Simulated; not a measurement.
**Bilayer Ba: relaxation and tunnelling images**

The task: relax bilayer Ba and compute the vacuum tail of its states by energy, as an STM tip samples it.

Method: DFT PBE+D3(BJ), scalar-relativistic, plane waves, PAW.

## (1) Starting point

Symmetry: Cmmm, No. 65, orthorhombic system. The conventional cell has a = 3.910 Å, b = 7.300 Å, c = 23.700 Å, α = 90.00°, β = 90.00°, γ = 90.00°. Around Ba (site symmetry mm2) lie 6 Ba at 3.91 to 4.14 Å.

Structure file:

```
Ba
1.0
     3.91000    0.00000    0.00000
    -1.95500    3.65000    0.00000
     0.00000    0.00000   23.70000
Ba
2
Direct
  0.00000 0.00000 0.37975
  0.00000 0.00000 0.62025
```

Two layers cut from the bulk, bulk lattice in the plane.

## (2) Relaxing the atoms

input.yaml

```yaml
crystal:
  lattice:
    - [3.91, 0.0, 0.0]
    - [-1.955, 3.65, 0.0]
    - [0.0, 0.0, 23.699999784]
  atoms:
    - { symbol: Ba, position: [0.0, 0.0, 0.3797468389] }
    - { symbol: Ba, position: [0.0, 0.0, 0.6202531611] }
basis:
  ecutwfc: 420.0
  fft_grid_basis: typed
kpoints:
  mp_grid: { grid: [8, 7, 1] }
hamiltonian:
  xc: pbe
  dispersion: d3bj
  pseudopotentials: { kind: paw }
scf:
  occupations: { method: gaussian, width: 0.05 }
output:
  forces: true
  eigenvalues: true
efield:
  axis: 3
  dipole_correction: true
  ramp_width: 0.04
relax:
  adjacent_minimum: "off"
  f_tol: 0.04
  max_steps: 40
```

Run with:

```console
dft run input.yaml --threads 1 --pin off --max-ram 2211MiB --backend cpu --events-out ev --progress --plain --runs-dir out
```

Output:

```text
Warning: crystal.symmetry: narrowed to the stabiliser of the k-point mesh — unitary ops 4 → 2; excluded 2 operations that carry a point of the 8×7×1 mesh (shift [0, 0, 0]) off the mesh (the run samples exactly the mesh kpoints.mp_grid names, as under crystal.symmetry.detect: false, and its converged state has the mesh's symmetry, not the crystal's; ε∞, the Born charges and the force constants of a linear response (`dielectric:` by the response, `phonons.method: dfpt`) are averaged over those of the crystal's operations that the state keeps within a tolerance, where `mesh_tensors`, `unaveraged_element` or `gamma_mean_max_change_ev_ang2` stands beside them; a row that `dielectric.field_direction` solves alone is averaged likewise, with nothing beside; a Γ-centred mesh of equal divisions is mapped onto itself by every operation and keeps the whole group, as does a half-shifted one under kpoints.further_shifts: images)
Warning: RAYON_NUM_THREADS=1 ignored (pool sized by the plan → 1); use --threads N
Engine: dft, aarch64-unknown-linux-gnu
Pseudopotentials: kind: paw
Pseudopotential: Ba, paw, valence charge 10, recommended cutoff 420 eV (normal), Ba.paw
Functional definition: PBE
  parameter kappa = 0.804
  parameter beta = 0.06672455060314922
  exchange = pbe_x(kappa = kappa, mu = beta*pi^2/3)
  correlation = pbe_c(beta = beta)
Crystal: 2 atoms, lattice volume = 338.235 Å³
Basis set: ecut = 420 eV, 6621 PW (Γ), exchange–correlation on 54×60×320 points (8 copies of the dense FFT grid, shifted against one another)
Bands: 14, of which v1, the nominal top of the filled ones, is band 10 counted from 1 (9 counted from 0)
Symmetry: 2 space group operations
k-points: 29 of 56
Non-local potential: Ba, projectors of the file, l = 0: 3, l = 1: 2, l = 2: 2, l = 3: 2
PAW form: soft (Blöchl's): semilocal exchange-correlation on the pseudo side does not see the compensation charge
PAW one-centre angular grid: Ba, 194 points (default); XC on 64 Gauss nodes
Initial density: superposition of atomic densities (neutral atoms: chi_scale 0, normalization atom), corrected by the library's trained network
Initial wavefunctions: pseudopotential atomic-orbital guess
Functional: x = pbe(κ = 0.804, μ = 0.2195149727645171), c = pbe(β = 0.06672455060314922)
SCF iter   1: F=—  HF=-11897.877403 eV  |F-HF|=—  |Δ(HF+E_count)|=         —  Δρ=1.80e-3  dr2=8.90e-2  ethr=1.77e-3  p=0.000 e·Å  D=1.05e-14 V/Å  ΔV_dip=-0.00 eV  dr2_dipole=1.35e-8  V_vac-E_F(+/−)=2.31/2.31 eV  ⟨swp⟩=11.0  Hψ=3506  notcnv=0
efield: sawtooth ramp at fractional position 0.9800 (placed from the atoms, in the widest stretch of the axis that holds none; the zero of the levels goes with the place), width 0.0400; the density the first Hamiltonian is built on has a dipole p = 0.000 e·Å; the dipole correction subtracts the counter field D = 1.05e-14 V/Å, which shifts the + side's vacuum level by -0.00 eV against the − side's; the planar-averaged density in the ramp window peaks in size at 1.5e-5 e/Å³
preconditioner: auto → LDOS  [metal: Δε(μ)=0.021 eV  Ē_g=1.377 eV  σ=0.050 eV  W_gap=0.22  n_scr=12 (ndim 8)  ℏωp=4.0 eV  f_vac=0.507  D(μ)=9.23/eV (n_scr^D=74)  β→1.0]
SCF iter   2: F=—  HF=-11897.849284 eV  |F-HF|=—  |Δ(HF+E_count)|=   2.81e-2  Δρ=9.06e-4  dr2=3.75e-3  ethr=4.45e-4  p=0.000 e·Å  D=2.27e-6 V/Å  ΔV_dip=-0.00 eV  dr2_dipole=4.24e-10  V_vac-E_F(+/−)=2.40/2.40 eV  ⟨swp⟩=2.8  Hψ=842  notcnv=0  defer=3
SCF iter   3: F=—  HF=-11897.873175 eV  |F-HF|=—  |Δ(HF+E_count)|=   2.39e-2  Δρ=5.76e-4  dr2=8.15e-3  ethr=1.87e-5  p=0.000 e·Å  D=7.43e-7 V/Å  ΔV_dip=-0.00 eV  dr2_dipole=7.90e-8  V_vac-E_F(+/−)=2.44/2.44 eV  ⟨swp⟩=3.0  Hψ=825  notcnv=0  defer=3
SCF iter   4: F=—  HF=-11897.875056 eV  |F-HF|=—  |Δ(HF+E_count)|=   1.88e-3  Δρ=2.94e-4  dr2=1.69e-3  ethr=1.87e-5  p=0.000 e·Å  D=7.30e-7 V/Å  ΔV_dip=-0.00 eV  dr2_dipole=2.00e-8  V_vac-E_F(+/−)=2.49/2.49 eV  ⟨swp⟩=2.0  Hψ=472  notcnv=0  defer=3
SCF iter   5: F=—  HF=-11897.877051 eV  |F-HF|=—  |Δ(HF+E_count)|=   2.00e-3  Δρ=1.35e-4  dr2=1.09e-4  ethr=8.44e-6  p=0.000 e·Å  D=2.27e-7 V/Å  ΔV_dip=-0.00 eV  dr2_dipole=1.18e-10  V_vac-E_F(+/−)=2.50/2.50 eV  ⟨swp⟩=1.9  Hψ=493  notcnv=0  defer=3
SCF iter   6: F=—  HF=-11897.877332 eV  |F-HF|=—  |Δ(HF+E_count)|=   2.81e-4  Δρ=4.81e-5  dr2=2.17e-5  ethr=5.47e-7  p=0.000 e·Å  D=3.39e-7 V/Å  ΔV_dip=-0.00 eV  dr2_dipole=2.64e-9  V_vac-E_F(+/−)=2.49/2.49 eV  ⟨swp⟩=2.6  Hψ=641  notcnv=0  defer=3
SCF iter   7: F=-11897.877345 eV  HF=-11897.877345 eV  |F-HF|=6.94e-8  |Δ(HF+E_count)|=   1.34e-5  Δρ=1.53e-5  dr2=2.22e-6  ethr=1.08e-7  p=0.000 e·Å  D=2.38e-7 V/Å  ΔV_dip=-0.00 eV  dr2_dipole=3.14e-10  V_vac-E_F(+/−)=2.48/2.48 eV  ⟨swp⟩=7.9  Hψ=2210  notcnv=0
SCF 1 converged in 7 iterations: F = -11897.877345 eV  dr2 = 2.22e-6
relax step   1: F+E_penalty+E_count = -11897.87734536 eV  Δ(F+E_penalty+E_count) = +0.000e0 eV  max|allowed force component| = 2.254e-1 eV/Å  Δτ_max = 0.0000 Å  (7 SCF iters, dr2 threshold 4.00e-5 eV, accepted)
Initial density: handed on by an earlier stage of this run
Initial wavefunctions: those handed on with the density
SCF iter   1: F=—  HF=-11898.039666 eV  |F-HF|=—  |Δ(HF+E_count)|=         —  Δρ=3.87e-3  dr2=6.71e-1  ethr=3.10e-3  p=0.000 e·Å  D=2.38e-7 V/Å  ΔV_dip=-0.00 eV  dr2_dipole=1.09e-11  V_vac-E_F(+/−)=2.57/2.57 eV  ⟨swp⟩=6.1  Hψ=2277  notcnv=0
efield: sawtooth ramp at fractional position 0.9800 (handed on by an earlier solve), width 0.0400; the density the first Hamiltonian is built on has a dipole p = 0.000 e·Å; the dipole correction subtracts the counter field D = 2.38e-7 V/Å, which shifts the + side's vacuum level by -0.00 eV against the − side's; the planar-averaged density in the ramp window peaks in size at 9.3e-7 e/Å³
preconditioner: auto → LDOS  [metal: Δε(μ)=0.018 eV  Ē_g=1.427 eV  σ=0.050 eV  W_gap=0.20  n_scr=12 (ndim 8)  ℏωp=4.0 eV  f_vac=0.540  D(μ)=7.91/eV (n_scr^D=60)  β→1.0]
SCF iter   2: F=—  HF=-11897.934410 eV  |F-HF|=—  |Δ(HF+E_count)|=   1.05e-1  Δρ=1.75e-3  dr2=6.74e-2  ethr=3.10e-3  p=0.000 e·Å  D=1.33e-6 V/Å  ΔV_dip=-0.00 eV  dr2_dipole=2.02e-9  V_vac-E_F(+/−)=2.39/2.39 eV  ⟨swp⟩=3.0  Hψ=817  notcnv=0  defer=3
SCF iter   3: F=—  HF=-11897.973565 eV  |F-HF|=—  |Δ(HF+E_count)|=   3.92e-2  Δρ=5.13e-4  dr2=7.32e-3  ethr=3.37e-4  p=0.000 e·Å  D=2.75e-7 V/Å  ΔV_dip=-0.00 eV  dr2_dipole=1.87e-10  V_vac-E_F(+/−)=2.45/2.45 eV  ⟨swp⟩=3.8  Hψ=780  notcnv=0  defer=3
SCF iter   4: F=—  HF=-11897.973117 eV  |F-HF|=—  |Δ(HF+E_count)|=   4.49e-4  Δρ=1.63e-4  dr2=3.59e-4  ethr=3.66e-5  p=0.000 e·Å  D=3.17e-7 V/Å  ΔV_dip=-0.00 eV  dr2_dipole=9.45e-12  V_vac-E_F(+/−)=2.46/2.46 eV  ⟨swp⟩=1.6  Hψ=434  notcnv=0  defer=3
SCF iter   5: F=—  HF=-11897.973227 eV  |F-HF|=—  |Δ(HF+E_count)|=   1.11e-4  Δρ=6.57e-5  dr2=1.03e-4  ethr=1.79e-6  p=0.000 e·Å  D=2.57e-7 V/Å  ΔV_dip=-0.00 eV  dr2_dipole=2.51e-12  V_vac-E_F(+/−)=2.47/2.47 eV  ⟨swp⟩=2.6  Hψ=603  notcnv=0  defer=3
SCF iter   6: F=—  HF=-11897.973261 eV  |F-HF|=—  |Δ(HF+E_count)|=   3.42e-5  Δρ=2.93e-5  dr2=1.08e-5  ethr=5.17e-7  p=0.000 e·Å  D=9.89e-8 V/Å  ΔV_dip=-0.00 eV  dr2_dipole=7.46e-15  V_vac-E_F(+/−)=2.48/2.48 eV  ⟨swp⟩=1.9  Hψ=486  notcnv=0  defer=3
SCF iter   7: F=-11897.973269 eV  HF=-11897.973269 eV  |F-HF|=2.06e-7  |Δ(HF+E_count)|=   7.75e-6  Δρ=1.47e-5  dr2=1.99e-6  ethr=1.59e-8  p=0.000 e·Å  D=9.35e-9 V/Å  ΔV_dip=-0.00 eV  dr2_dipole=7.25e-13  V_vac-E_F(+/−)=2.49/2.49 eV  ⟨swp⟩=8.1  Hψ=2212  notcnv=0
SCF 2 converged in 7 iterations: F = -11897.973269 eV  dr2 = 1.99e-6
relax step   2: F+E_penalty+E_count = -11897.97326940 eV  Δ(F+E_penalty+E_count) = -9.592e-2 eV  max|allowed force component| = 2.664e-1 eV/Å  Δτ_max = 0.1950 Å  (7 SCF iters, dr2 threshold 3.17e-6 eV, accepted)
SCF iter   1: F=—  HF=-11898.155640 eV  |F-HF|=—  |Δ(HF+E_count)|=         —  Δρ=4.10e-3  dr2=7.65e-1  ethr=3.10e-3  p=0.000 e·Å  D=9.35e-9 V/Å  ΔV_dip=-0.00 eV  dr2_dipole=1.23e-9  V_vac-E_F(+/−)=2.56/2.56 eV  ⟨swp⟩=6.0  Hψ=2207  notcnv=0
efield: sawtooth ramp at fractional position 0.9800 (handed on by an earlier solve), width 0.0400; the density the first Hamiltonian is built on has a dipole p = 0.000 e·Å; the dipole correction subtracts the counter field D = 9.35e-9 V/Å, which shifts the + side's vacuum level by -0.00 eV against the − side's; the planar-averaged density in the ramp window peaks in size at 6.3e-7 e/Å³
preconditioner: auto → LDOS  [metal: Δε(μ)=0.019 eV  Ē_g=1.464 eV  σ=0.050 eV  W_gap=0.21  n_scr=12 (ndim 8)  ℏωp=4.0 eV  f_vac=0.557  D(μ)=8.96/eV (n_scr^D=74)  β→1.0]
SCF iter   2: F=—  HF=-11898.033386 eV  |F-HF|=—  |Δ(HF+E_count)|=   1.22e-1  Δρ=1.83e-3  dr2=7.17e-2  ethr=3.10e-3  p=-0.000 e·Å  D=-9.08e-7 V/Å  ΔV_dip=0.00 eV  dr2_dipole=2.02e-9  V_vac-E_F(+/−)=2.39/2.39 eV  ⟨swp⟩=3.0  Hψ=834  notcnv=0  defer=3
SCF iter   3: F=—  HF=-11898.084115 eV  |F-HF|=—  |Δ(HF+E_count)|=   5.07e-2  Δρ=5.01e-4  dr2=4.88e-3  ethr=3.59e-4  p=-0.000 e·Å  D=-1.33e-6 V/Å  ΔV_dip=0.00 eV  dr2_dipole=1.45e-9  V_vac-E_F(+/−)=2.48/2.48 eV  ⟨swp⟩=4.0  Hψ=800  notcnv=0  defer=3
SCF iter   4: F=—  HF=-11898.084340 eV  |F-HF|=—  |Δ(HF+E_count)|=   2.25e-4  Δρ=1.66e-4  dr2=2.21e-4  ethr=2.44e-5  p=-0.000 e·Å  D=-1.31e-6 V/Å  ΔV_dip=0.00 eV  dr2_dipole=5.34e-11  V_vac-E_F(+/−)=2.48/2.48 eV  ⟨swp⟩=2.6  Hψ=628  notcnv=0  defer=3
SCF iter   5: F=—  HF=-11898.084428 eV  |F-HF|=—  |Δ(HF+E_count)|=   8.79e-5  Δρ=6.46e-5  dr2=3.19e-5  ethr=1.11e-6  p=-0.000 e·Å  D=-2.78e-7 V/Å  ΔV_dip=0.00 eV  dr2_dipole=6.76e-11  V_vac-E_F(+/−)=2.50/2.50 eV  ⟨swp⟩=2.4  Hψ=567  notcnv=0  defer=3
SCF iter   6: F=—  HF=-11898.084457 eV  |F-HF|=—  |Δ(HF+E_count)|=   2.89e-5  Δρ=1.87e-5  dr2=8.22e-6  ethr=1.59e-7  p=-0.000 e·Å  D=-1.66e-7 V/Å  ΔV_dip=0.00 eV  dr2_dipole=5.66e-12  V_vac-E_F(+/−)=2.51/2.51 eV  ⟨swp⟩=2.9  Hψ=667  notcnv=0  defer=3
iter 7 did not close the SCF: its close was put off until two iterations running show no level that it waits for move by more than its bar (scf_convergence_deferred on its scf_iter line)
SCF iter   7: F=-11898.084459 eV  HF=-11898.084459 eV  |F-HF|=1.11e-7  |Δ(HF+E_count)|=   1.82e-6  Δρ=8.76e-6  dr2=6.92e-7  ethr=2.22e-8  p=0.000 e·Å  D=4.39e-8 V/Å  ΔV_dip=-0.00 eV  dr2_dipole=2.10e-11  V_vac-E_F(+/−)=2.51/2.51 eV  ⟨swp⟩=7.7  Hψ=2168  notcnv=0
SCF iter   8: F=-11898.084459 eV  HF=-11898.084459 eV  |F-HF|=8.40e-8  |Δ(HF+E_count)|=   2.21e-7  Δρ=2.30e-6  dr2=3.60e-8  ethr=3.46e-9  p=-0.000 e·Å  D=-5.77e-8 V/Å  ΔV_dip=0.00 eV  dr2_dipole=7.54e-12  V_vac-E_F(+/−)=2.51/2.51 eV  ⟨swp⟩=1.5  Hψ=1319  notcnv=0
SCF 3 converged in 8 iterations: F = -11898.084459 eV  dr2 = 3.60e-8
relax step   3: F+E_penalty+E_count = -11898.08445889 eV  Δ(F+E_penalty+E_count) = -1.112e-1 eV  max|allowed force component| = 2.973e-1 eV/Å  Δτ_max = 0.1950 Å  (8 SCF iters, dr2 threshold 4.44e-6 eV, accepted)
[... 9 lines left out ...]
relax step   4: F+E_penalty+E_count = -11898.19766272 eV  Δ(F+E_penalty+E_count) = -1.132e-1 eV  max|allowed force component| = 2.769e-1 eV/Å  Δτ_max = 0.1950 Å  (6 SCF iters, dr2 threshold 8.84e-5 eV, accepted)
[... 9 lines left out ...]
relax step   5: F+E_penalty+E_count = -11898.29603989 eV  Δ(F+E_penalty+E_count) = -9.838e-2 eV  max|allowed force component| = 2.181e-1 eV/Å  Δτ_max = 0.1950 Å  (6 SCF iters, dr2 threshold 6.65e-5 eV, accepted)
[... 9 lines left out ...]
relax step   6: F+E_penalty+E_count = -11898.34728357 eV  Δ(F+E_penalty+E_count) = -5.124e-2 eV  max|allowed force component| = 1.955e-3 eV/Å  Δτ_max = 0.1950 Å  (5 SCF iters, dr2 threshold 2.95e-5 eV, accepted)
iter 1 solved again at ethr=1.26e-7 eV; its pass at ethr=3.10e-3 eV (dr2=2.51e-5 eV) is discarded
SCF iter   1: F=—  HF=-11898.347278 eV  |F-HF|=—  |Δ(HF+E_count)|=         —  Δρ=3.95e-5  dr2=2.51e-5  ethr=1.26e-7  p=-0.000 e·Å  D=-2.78e-7 V/Å  ΔV_dip=0.00 eV  dr2_dipole=3.91e-13  V_vac-E_F(+/−)=2.65/2.65 eV  ⟨swp⟩=1.0  Hψ=1509  notcnv=0
efield: sawtooth ramp at fractional position 0.9800 (handed on by an earlier solve), width 0.0400; the density the first Hamiltonian is built on has a dipole p = -0.000 e·Å; the dipole correction subtracts the counter field D = -2.78e-7 V/Å, which shifts the + side's vacuum level by +0.00 eV against the − side's; the planar-averaged density in the ramp window peaks in size at 8.1e-7 e/Å³
preconditioner: auto → LDOS  [metal: Δε(μ)=0.008 eV  Ē_g=1.493 eV  σ=0.050 eV  W_gap=0.09  n_scr=12 (ndim 8)  ℏωp=4.0 eV  f_vac=0.593  D(μ)=3.63/eV (n_scr^D=10)  β→1.0]
SCF iter   2: F=—  HF=-11898.347285 eV  |F-HF|=—  |Δ(HF+E_count)|=   7.08e-6  Δρ=2.09e-5  dr2=5.38e-6  ethr=1.26e-7  p=-0.000 e·Å  D=-2.39e-7 V/Å  ΔV_dip=0.00 eV  dr2_dipole=2.69e-12  V_vac-E_F(+/−)=2.66/2.66 eV  ⟨swp⟩=2.8  Hψ=633  notcnv=0
SCF iter   3: F=—  HF=-11898.347289 eV  |F-HF|=—  |Δ(HF+E_count)|=   3.93e-6  Δρ=1.22e-5  dr2=1.26e-6  ethr=2.69e-8  p=-0.000 e·Å  D=-1.59e-8 V/Å  ΔV_dip=0.00 eV  dr2_dipole=4.19e-12  V_vac-E_F(+/−)=2.66/2.66 eV  ⟨swp⟩=3.0  Hψ=691  notcnv=0
SCF iter   4: F=-11898.347289 eV  HF=-11898.347289 eV  |F-HF|=1.20e-8  |Δ(HF+E_count)|=   1.23e-8  Δρ=2.03e-6  dr2=5.79e-8  ethr=5.00e-10  p=-0.000 e·Å  D=-3.76e-8 V/Å  ΔV_dip=0.00 eV  dr2_dipole=5.50e-13  V_vac-E_F(+/−)=2.66/2.66 eV  ⟨swp⟩=4.9  Hψ=2185  notcnv=0
SCF 7 converged in 4 iterations: F = -11898.347289 eV  dr2 = 5.79e-8
relax step   7: F+E_penalty+E_count = -11898.34728922 eV  Δ(F+E_penalty+E_count) = -5.643e-6 eV  max|allowed force component| = 1.868e-3 eV/Å  Δτ_max = 0.0000 Å  (4 SCF iters, accepted)
SCF converged after 4 iterations
Free energy (F): -11898.347289 eV
Harris-Foulkes:  -11898.347289 eV  (|F-HF|=1.20e-8)
Internal energy: -11898.342762 eV  (E = F + TS)
E sigma→0 (E₀):  -11898.345026 eV
Entropy (-TS):   -0.004527 eV (-2.263 meV/atom)
Fermi energy:    0.537881 eV
Dipole field:    D = 0.000001 V/Å  (p = 0.000001 e·Å, saw-weighted, corrected)
Work function:   Φ+ = 2.6628 eV   Φ− = 2.6629 eV
Levels:          The Fermi level and band energies are counted from a zero that moves with the ramp; work functions are not
--- Per-component energies (eV) ---
  E_band       = -275.453298
  E_kinetic    = 335.015928
  E_local      = -5770.795574  (includes V_loc(G=0)·N_el)
  E_nonlocal   = 114.788679
  E_hartree    = 2692.634720
  E_xc         = -333.600932
  E_vxc        = -268.074875  (∫ρ·V_xc dr)
  E_paw        = -10451.870258  (= ΣΔE_a)
  E_vpaw       = -71.671766  (= ΣTr[D̂ρ^β])
  E_aug_tail   = -0.000004  (compensation charges beyond the density's cutoff)
  E_efield     = 0.000000  (sawtooth field / dipole correction)
  E_vefield    = 0.000000  (∫n·V_field dr)
  E_ewald      = 1515.772445
  E_disp       = -0.287767  (pairwise vdW)
  E_smearing   = -0.004527  (= −TS)
  E_closure    = -0.000000  (closes the sum)
  Σ components = -11898.347289   (vs F -11898.347289, Δ=0.00e0)
--- Forces (eV/Å), atoms counted from 1 ---
  atom   1  Ba     0.00000000     0.00000000     0.00186830
  atom   2  Ba    -0.00000000     0.00000000    -0.00186869
  max |Σ_I F_I| component: 3.92e-7 eV/Å
--- Band table (eV; the first three rows and the last of 29) ---
  k-point 0: bands = ["-28.3712", "-28.3190", "-13.9219", "-13.3924", "-13.1659", "-13.1128", "-13.0762", "-13.0253", "-1.7625", "-0.9280", "0.8251", "1.2105", "1.3972", "2.0824"]
  k-point 1: bands = ["-28.3583", "-28.3064", "-13.8991", "-13.3755", "-13.3140", "-13.2534", "-13.1024", "-13.0507", "-1.3723", "-0.5472", "0.9271", "1.2244", "1.3896", "1.7281"]
  k-point 2: bands = ["-28.3292", "-28.2779", "-13.8472", "-13.6268", "-13.5556", "-13.3337", "-13.1601", "-13.1066", "-0.5650", "0.1521", "0.5080", "1.0982", "1.3314", "1.8939"]
  k-point 28: bands = ["-28.2697", "-28.2194", "-13.9922", "-13.9115", "-13.7557", "-13.3620", "-13.3024", "-13.2615", "-0.1129", "0.0565", "0.4176", "1.4134", "1.8902", "2.5071"]
--- Relaxed structure (7 steps of the walk, 7 accepted, 0 SCFs on fresh bases) ---
  F+E_penalty+E_count = -11898.34728922 eV   max|allowed force component| = 1.868e-3 eV/Å
  atoms:
    - { symbol: Ba, position: [2.768458948873471e-17, 0.0, 0.4208860797812691] }
    - { symbol: Ba, position: [-2.768458948873471e-17, 0.0, 0.5791139202187309] }
```

Run time: 1.9 min. Hardware: 1 thread of Arm Neoverse V1, shared host; peak memory 0.55 GiB.

Relaxation path:

| step | energy from step 1 (eV/cell) | largest force component (eV/Å) |
| --- | --- | --- |
| 1 | 0.0000 | 0.2254 |
| 2 | -0.0959 | 0.2664 |
| 3 | -0.2071 | 0.2973 |
| 4 | -0.3203 | 0.2769 |
| 5 | -0.4187 | 0.2181 |
| 6 | -0.4699 | 0.0020 |
| 7 | -0.4699 | 0.0019 |

Step 1 is the start.

The cell repeats along c, and a dipole correction in the vacuum removes the field between the copies.

This gives work function 2.66 eV.

(Part 1 of 2 ends here.)
